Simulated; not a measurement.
# Cu3Sb: two normal modes frozen in, part 4 of 4

Aim: map the energy of Cu₃Sb (Fm-3m, No. 225; 4 atoms in the cell) over two coordinates, and find its wells, ridges and stiffness.

DFT PBEsol, scalar-relativistic, plane waves, PAW. The steps go on from the part before.

## 11. Grid point (−0.169 Å, −0.169 Å)

input.yaml reads:

```yaml
crystal:
  lattice:
    - [0.0, 3.0663241523, 3.0663241523]
    - [3.0663241523, 0.0, 3.0663241523]
    - [3.0663241523, 3.0663241523, 0.0]
  atoms:
    - { symbol: Cu, position: [0.5, 0.5, 0.4449829856] }
    - { symbol: Cu, position: [0.25, 0.25, 0.2516420567] }
    - { symbol: Cu, position: [0.75, 0.75, 0.7516420567] }
    - { symbol: Sb, position: [0.0, 0.0, 0.0269991699] }
basis:
  ecutwfc: 520.0
kpoints:
  mp_grid: { grid: [12, 12, 12] }
hamiltonian:
  xc: pbesol
scf:
  occupations: { method: gaussian, width: 0.15 }
output:
  forces: true
  stress: true
  eigenvalues: true
```

Run with:

```sh
dft run input.yaml --threads 2 --pin off --max-ram 4096MiB --backend cpu --events-out ev --progress --plain --runs-dir out
```

The program printed (excerpt; [...] marks lines left out):

```text
[...]
SCF converged after 8 iterations
Free energy (F): -26173.607207 eV
[...]
E sigma→0 (E₀):  -26173.601295 eV
Entropy (-TS):   -0.011823 eV (-2.956 meV/atom)
Fermi energy:    16.627121 eV
[...]
--- Forces (eV/Å), atoms counted from 1 ---
  atom   1  Cu     0.41808035     0.41808035     0.00000000
  atom   2  Cu    -0.02499909    -0.02499909    -0.11471511
  atom   3  Cu    -0.02499909    -0.02499909     0.11471511
  atom   4  Sb    -0.36813048    -0.36813048     0.00000000
[...]
--- Stress (GPa, compression-positive) ---
        2.057050       1.783872       0.000000
        1.783872       2.057050       0.000000
        0.000000       0.000000       1.821045
  P = ⅓ Tr σ = 1.9784 GPa (19.784 kbar)
--- Band table (eV; the first three rows and the last of 280) ---
[...]
```

Wall time 40 s (2 threads of Intel Xeon Platinum 8259CL at 2.50GHz (Skylake/Cascade Lake), shared host); peak memory 0.94 GiB.

That is 0.08 eV from the zero.

## 12. Point (−0.506 Å, −0.337 Å)

input.yaml reads:

```yaml
crystal:
  lattice:
    - [0.0, 3.0663241523, 3.0663241523]
    - [3.0663241523, 0.0, 3.0663241523]
    - [3.0663241523, 3.0663241523, 0.0]
  atoms:
    - { symbol: Cu, position: [0.5275085072, 0.4724914928, 0.3624900764] }
    - { symbol: Cu, position: [0.2491789717, 0.2508210283, 0.2541041683] }
    - { symbol: Cu, position: [0.7491789717, 0.7508210283, 0.7541041683] }
    - { symbol: Sb, position: [-0.013499585, 0.013499585, 0.0674819206] }
basis:
  ecutwfc: 520.0
kpoints:
  mp_grid: { grid: [12, 12, 12] }
hamiltonian:
  xc: pbesol
scf:
  occupations: { method: gaussian, width: 0.15 }
output:
  forces: true
  stress: true
  eigenvalues: true
```

Run with:

```sh
dft run input.yaml --threads 2 --pin off --max-ram 4096MiB --backend cpu --events-out ev --progress --plain --runs-dir out
```

The program printed (excerpt; [...] marks lines left out):

```text
Warning: RAYON_NUM_THREADS=2 ignored (pool sized by the plan → 2); use --threads N
[...]
Pseudopotentials: kind: paw
Pseudopotential: Cu, paw, valence charge 19, recommended cutoff 420 eV (normal), Cu.paw
Pseudopotential: Sb, paw, valence charge 15, recommended cutoff 420 eV (normal), Sb.paw
Functional definition: PBEsol
[...]
Crystal: 4 atoms, lattice volume = 57.661 Å³
[...]
--- Forces (eV/Å), atoms counted from 1 ---
  atom   1  Cu     3.42296055     1.82240140     0.00000000
  atom   2  Cu    -0.23147835    -0.48451767    -0.95847237
  atom   3  Cu    -0.23147835    -0.48451767     0.95847237
  atom   4  Sb    -2.95997573    -0.85334970     0.00000000
[...]
--- Stress (GPa, compression-positive) ---
       18.082988       6.922020       0.000000
        6.922020      12.500489       0.000000
        0.000000       0.000000      15.954729
  P = ⅓ Tr σ = 15.5127 GPa (155.127 kbar)
--- Band table (eV; the first three rows and the last of 476) ---
[...]
```

Wall time 71 s (2 threads of Intel Xeon Platinum 8259CL at 2.50GHz (Skylake/Cascade Lake), shared host); peak memory 1.3 GiB.

That is 1.07 eV from the zero.

## 13. The run at (−0.337 Å, −0.169 Å)

input.yaml reads:

```yaml
crystal:
  lattice:
    - [0.0, 3.0663241523, 3.0663241523]
    - [3.0663241523, 0.0, 3.0663241523]
    - [3.0663241523, 3.0663241523, 0.0]
  atoms:
    - { symbol: Cu, position: [0.527492201, 0.472507799, 0.4174907846] }
    - { symbol: Cu, position: [0.2491794584, 0.2508205416, 0.2524625983] }
    - { symbol: Cu, position: [0.7491794584, 0.7508205416, 0.7524625983] }
    - { symbol: Sb, position: [-0.0134915828, 0.0134915828, 0.0404907528] }
basis:
  ecutwfc: 520.0
kpoints:
  mp_grid: { grid: [12, 12, 12] }
hamiltonian:
  xc: pbesol
scf:
  occupations: { method: gaussian, width: 0.15 }
output:
  forces: true
  stress: true
  eigenvalues: true
```

Run with:

```sh
dft run input.yaml --threads 2 --pin off --max-ram 4096MiB --backend cpu --events-out ev --progress --plain --runs-dir out
```

The program printed (excerpt; [...] marks lines left out):

```text
Warning: RAYON_NUM_THREADS=2 ignored (pool sized by the plan → 2); use --threads N
[...]
Pseudopotentials: kind: paw
Pseudopotential: Cu, paw, valence charge 19, recommended cutoff 420 eV (normal), Cu.paw
Pseudopotential: Sb, paw, valence charge 15, recommended cutoff 420 eV (normal), Sb.paw
Functional definition: PBEsol
[...]
Crystal: 4 atoms, lattice volume = 57.661 Å³
[...]
--- Forces (eV/Å), atoms counted from 1 ---
  atom   1  Cu     1.27389771     0.57954987     0.00000000
  atom   2  Cu    -0.02476211    -0.10549489    -0.25475399
  atom   3  Cu    -0.02476211    -0.10549489     0.25475399
  atom   4  Sb    -1.22444005    -0.36857165     0.00000000
[...]
--- Stress (GPa, compression-positive) ---
        6.580088       3.112852       0.000000
        3.112852       4.575074       0.000000
        0.000000       0.000000       4.929749
  P = ⅓ Tr σ = 5.3616 GPa (53.616 kbar)
--- Band table (eV; the first three rows and the last of 476) ---
[...]
```

Run time: 73 s. Hardware: 2 threads of Intel Xeon Platinum 8259CL at 2.50GHz (Skylake/Cascade Lake), shared host; peak memory 1.3 GiB.

Energy on the map's scale: 0.28 eV.

## 14. The run at (−0.169 Å, 0.000 Å)

input.yaml reads:

```yaml
crystal:
  lattice:
    - [0.0, 3.0663241523, 3.0663241523]
    - [3.0663241523, 0.0, 3.0663241523]
    - [3.0663241523, 3.0663241523, 0.0]
  atoms:
    - { symbol: Cu, position: [0.5275085072, 0.4724914928, 0.4724914928] }
    - { symbol: Cu, position: [0.2491789717, 0.2508210283, 0.2508210283] }
    - { symbol: Cu, position: [0.7491789717, 0.7508210283, 0.7508210283] }
    - { symbol: Sb, position: [-0.013499585, 0.013499585, 0.013499585] }
basis:
  ecutwfc: 520.0
kpoints:
  mp_grid: { grid: [12, 12, 12] }
hamiltonian:
  xc: pbesol
scf:
  occupations: { method: gaussian, width: 0.15 }
output:
  forces: true
  stress: true
  eigenvalues: true
```

Run with:

```sh
dft run input.yaml --threads 2 --pin off --max-ram 4096MiB --backend cpu --events-out ev --progress --plain --runs-dir out
```

The program printed (excerpt; [...] marks lines left out):

```text
[...]
SCF converged after 8 iterations
Free energy (F): -26173.653183 eV
[...]
E sigma→0 (E₀):  -26173.646839 eV
Entropy (-TS):   -0.012688 eV (-3.172 meV/atom)
Fermi energy:    16.640789 eV
[...]
--- Forces (eV/Å), atoms counted from 1 ---
  atom   1  Cu     0.35355770    -0.00000000     0.00000000
  atom   2  Cu    -0.00099596     0.00000000     0.00000000
  atom   3  Cu    -0.00099596     0.00000000    -0.00000000
  atom   4  Sb    -0.35160472     0.00000000     0.00000000
[...]
--- Stress (GPa, compression-positive) ---
        1.298255      -0.000000      -0.000000
       -0.000000       0.820951       0.000000
        0.000000       0.000000       0.820951
  P = ⅓ Tr σ = 0.9801 GPa (9.801 kbar)
--- Band table (eV; the first three rows and the last of 163) ---
[...]
```

Wall time 24 s (2 threads of Intel Xeon Platinum 8259CL at 2.50GHz (Skylake/Cascade Lake), shared host); peak memory 0.72 GiB.

Energy on the map's scale: 0.039 eV.

## 15. The run at (−0.337 Å, 0.000 Å)

input.yaml reads:

```yaml
crystal:
  lattice:
    - [0.0, 3.0663241523, 3.0663241523]
    - [3.0663241523, 0.0, 3.0663241523]
    - [3.0663241523, 3.0663241523, 0.0]
  atoms:
    - { symbol: Cu, position: [0.5550007082, 0.4449992918, 0.4449992918] }
    - { symbol: Cu, position: [0.24835843, 0.25164157, 0.25164157] }
    - { symbol: Cu, position: [0.74835843, 0.75164157, 0.75164157] }
    - { symbol: Sb, position: [-0.0269911678, 0.0269911678, 0.0269911678] }
basis:
  ecutwfc: 520.0
kpoints:
  mp_grid: { grid: [12, 12, 12] }
hamiltonian:
  xc: pbesol
scf:
  occupations: { method: gaussian, width: 0.15 }
output:
  forces: true
  stress: true
  eigenvalues: true
```

Run with:

```sh
dft run input.yaml --threads 2 --pin off --max-ram 4096MiB --backend cpu --events-out ev --progress --plain --runs-dir out
```

The program printed (excerpt; [...] marks lines left out):

```text
Warning: RAYON_NUM_THREADS=2 ignored (pool sized by the plan → 2); use --threads N
[...]
Pseudopotentials: kind: paw
Pseudopotential: Cu, paw, valence charge 19, recommended cutoff 420 eV (normal), Cu.paw
Pseudopotential: Sb, paw, valence charge 15, recommended cutoff 420 eV (normal), Sb.paw
Functional definition: PBEsol
[...]
Crystal: 4 atoms, lattice volume = 57.661 Å³
[...]
--- Forces (eV/Å), atoms counted from 1 ---
  atom   1  Cu     1.17876171    -0.00000000     0.00000000
  atom   2  Cu     0.02758921     0.00000000     0.00000000
  atom   3  Cu     0.02758921     0.00000000    -0.00000000
  atom   4  Sb    -1.23402506     0.00000000     0.00000000
[...]
--- Stress (GPa, compression-positive) ---
        6.010900      -0.000000       0.000000
       -0.000000       3.521163      -0.000000
        0.000000      -0.000000       3.521163
  P = ⅓ Tr σ = 4.3511 GPa (43.511 kbar)
--- Band table (eV; the first three rows and the last of 163) ---
[...]
```

Wall time 26 s (2 threads of Intel Xeon Platinum 8259CL at 2.50GHz (Skylake/Cascade Lake), shared host); peak memory 0.71 GiB.

That is 0.22 eV from the zero.

## 16. Point (−0.337 Å, −0.337 Å)

input.yaml reads:

```yaml
crystal:
  lattice:
    - [0.0, 3.0663241523, 3.0663241523]
    - [3.0663241523, 0.0, 3.0663241523]
    - [3.0663241523, 3.0663241523, 0.0]
  atoms:
    - { symbol: Cu, position: [0.5, 0.5, 0.3899985836] }
    - { symbol: Cu, position: [0.25, 0.25, 0.2532831399] }
    - { symbol: Cu, position: [0.75, 0.75, 0.7532831399] }
    - { symbol: Sb, position: [0.0, 0.0, 0.0539823356] }
basis:
  ecutwfc: 520.0
kpoints:
  mp_grid: { grid: [12, 12, 12] }
hamiltonian:
  xc: pbesol
scf:
  occupations: { method: gaussian, width: 0.15 }
output:
  forces: true
  stress: true
  eigenvalues: true
```

Run with:

```sh
dft run input.yaml --threads 2 --pin off --max-ram 4096MiB --backend cpu --events-out ev --progress --plain --runs-dir out
```

The program printed (excerpt; [...] marks lines left out):

```text
[...]
SCF converged after 8 iterations
Free energy (F): -26173.184406 eV
[...]
E sigma→0 (E₀):  -26173.179500 eV
Entropy (-TS):   -0.009814 eV (-2.453 meV/atom)
Fermi energy:    16.585617 eV
[...]
--- Forces (eV/Å), atoms counted from 1 ---
  atom   1  Cu     1.52722504     1.52722504     0.00000000
  atom   2  Cu    -0.19232644    -0.19232644    -0.56440641
  atom   3  Cu    -0.19232644    -0.19232644     0.56440641
  atom   4  Sb    -1.14260203    -1.14260203     0.00000000
[...]
--- Stress (GPa, compression-positive) ---
        8.543308       5.700692      -0.000000
        5.700692       8.543308      -0.000000
        0.000000       0.000000       9.082237
  P = ⅓ Tr σ = 8.7230 GPa (87.230 kbar)
--- Band table (eV; the first three rows and the last of 280) ---
[...]
```

Wall time 44 s (2 threads of Intel Xeon Platinum 8259CL at 2.50GHz (Skylake/Cascade Lake), shared host); peak memory 0.94 GiB.

That is 0.51 eV from the zero.

## 17. The map

10 points were computed, 39 more follow by symmetry. Energies in eV, from the relaxed high-symmetry cell:

```
amplitude of mode 5 (83 cm⁻¹), largest displacement (Å) ↓, amplitude of mode 4 (83 cm⁻¹), largest displacement (Å) →  −0.506  −0.337  −0.169  0.000  0.169  0.337  0.506
                                                                                                               0.506    1.64    1.07    0.81   0.74   0.81   1.07   1.64
                                                                                                               0.337    1.07    0.51    0.28   0.22   0.28   0.51   1.07
                                                                                                               0.169    0.81    0.28    0.08   0.04   0.08   0.28   0.81
                                                                                                               0.000    0.74    0.22    0.04   0.00   0.04   0.22   0.74
                                                                                                              −0.169    0.81    0.28    0.08   0.04   0.08   0.28   0.81
                                                                                                              −0.337    1.07    0.51    0.28   0.22   0.28   0.51   1.07
                                                                                                              −0.506    1.64    1.07    0.81   0.74   0.81   1.07   1.64
```

The largest force on an atom (eV/Å) at each point:

```tsv
amplitude of mode 5 (83 cm⁻¹), largest displacement (Å) ↓, amplitude of mode 4 (83 cm⁻¹), largest displacement (Å) →	−0.506	−0.337	−0.169	0.000	0.169	0.337	0.506
0.506	5.19	3.88	3.35	3.43	3.35	3.88	5.19
0.337	3.88	2.16	1.40	1.23	1.40	2.16	3.88
0.169	3.35	1.40	0.59	0.35	0.59	1.40	3.35
0.000	3.43	1.23	0.35	0.00	0.35	1.23	3.43
−0.169	3.35	1.40	0.59	0.35	0.59	1.40	3.35
−0.337	3.88	2.16	1.40	1.23	1.40	2.16	3.88
−0.506	5.19	3.88	3.35	3.43	3.35	3.88	5.19
```

## 18. Results

This closing draws on all 4 parts. Changes of volume or cell count from the first structure of part 1.

| quantity | value |
| --- | --- |
| relaxed cell (conventional) | a = 6.133 Å, b = 6.133 Å, c = 6.133 Å, α = 90.00°, β = 90.00°, γ = 90.00° |
| space group (0.01 Å) | Fm-3m (No. 225) |
| volume | 14.42 Å³/atom |
| lowest point | (0.000 Å, 0.000 Å), 0.00 eV |
| highest computed point | (−0.506 Å, −0.506 Å), 1.64 eV above the lowest |
| modes | 12 from 0 to 149 cm⁻¹ |
| largest force on an atom (eV/Å) | 0.00 at (0.000 Å, 0.000 Å) to 5.19 at (−0.506 Å, −0.506 Å); 0.00 at the lowest point |
| time for all points | 7.2 min on 2 threads, shared host |
| step 5, run with ecutwfc 800 eV, occupations.method cold, occupations.width 0.025 (against step 4) | -0.4 meV/atom |
| step 9, run with mp_grid.grid [6, 6, 6], mixing.algorithm broyden, mixing.beta 0.1, mixing.ndim 16, accuracy medium, ecutwfc left out (against step 8) | +13.2 meV/atom |

Relaxation lowered the volume by 4.4 %. No mode of this cell is imaginary beyond 10 cm⁻¹; other wave vectors were not probed. The lowest computed point is at (0.000 Å, 0.000 Å), which is the relaxed high-symmetry cell itself. The grid shows no other well, apart from its symmetry copies. The highest computed point, (−0.506 Å, −0.506 Å), lies 1.64 eV above the lowest. Round the minimum the two coordinates are nearly uncoupled. The runs treat Sb without spin-orbit coupling.
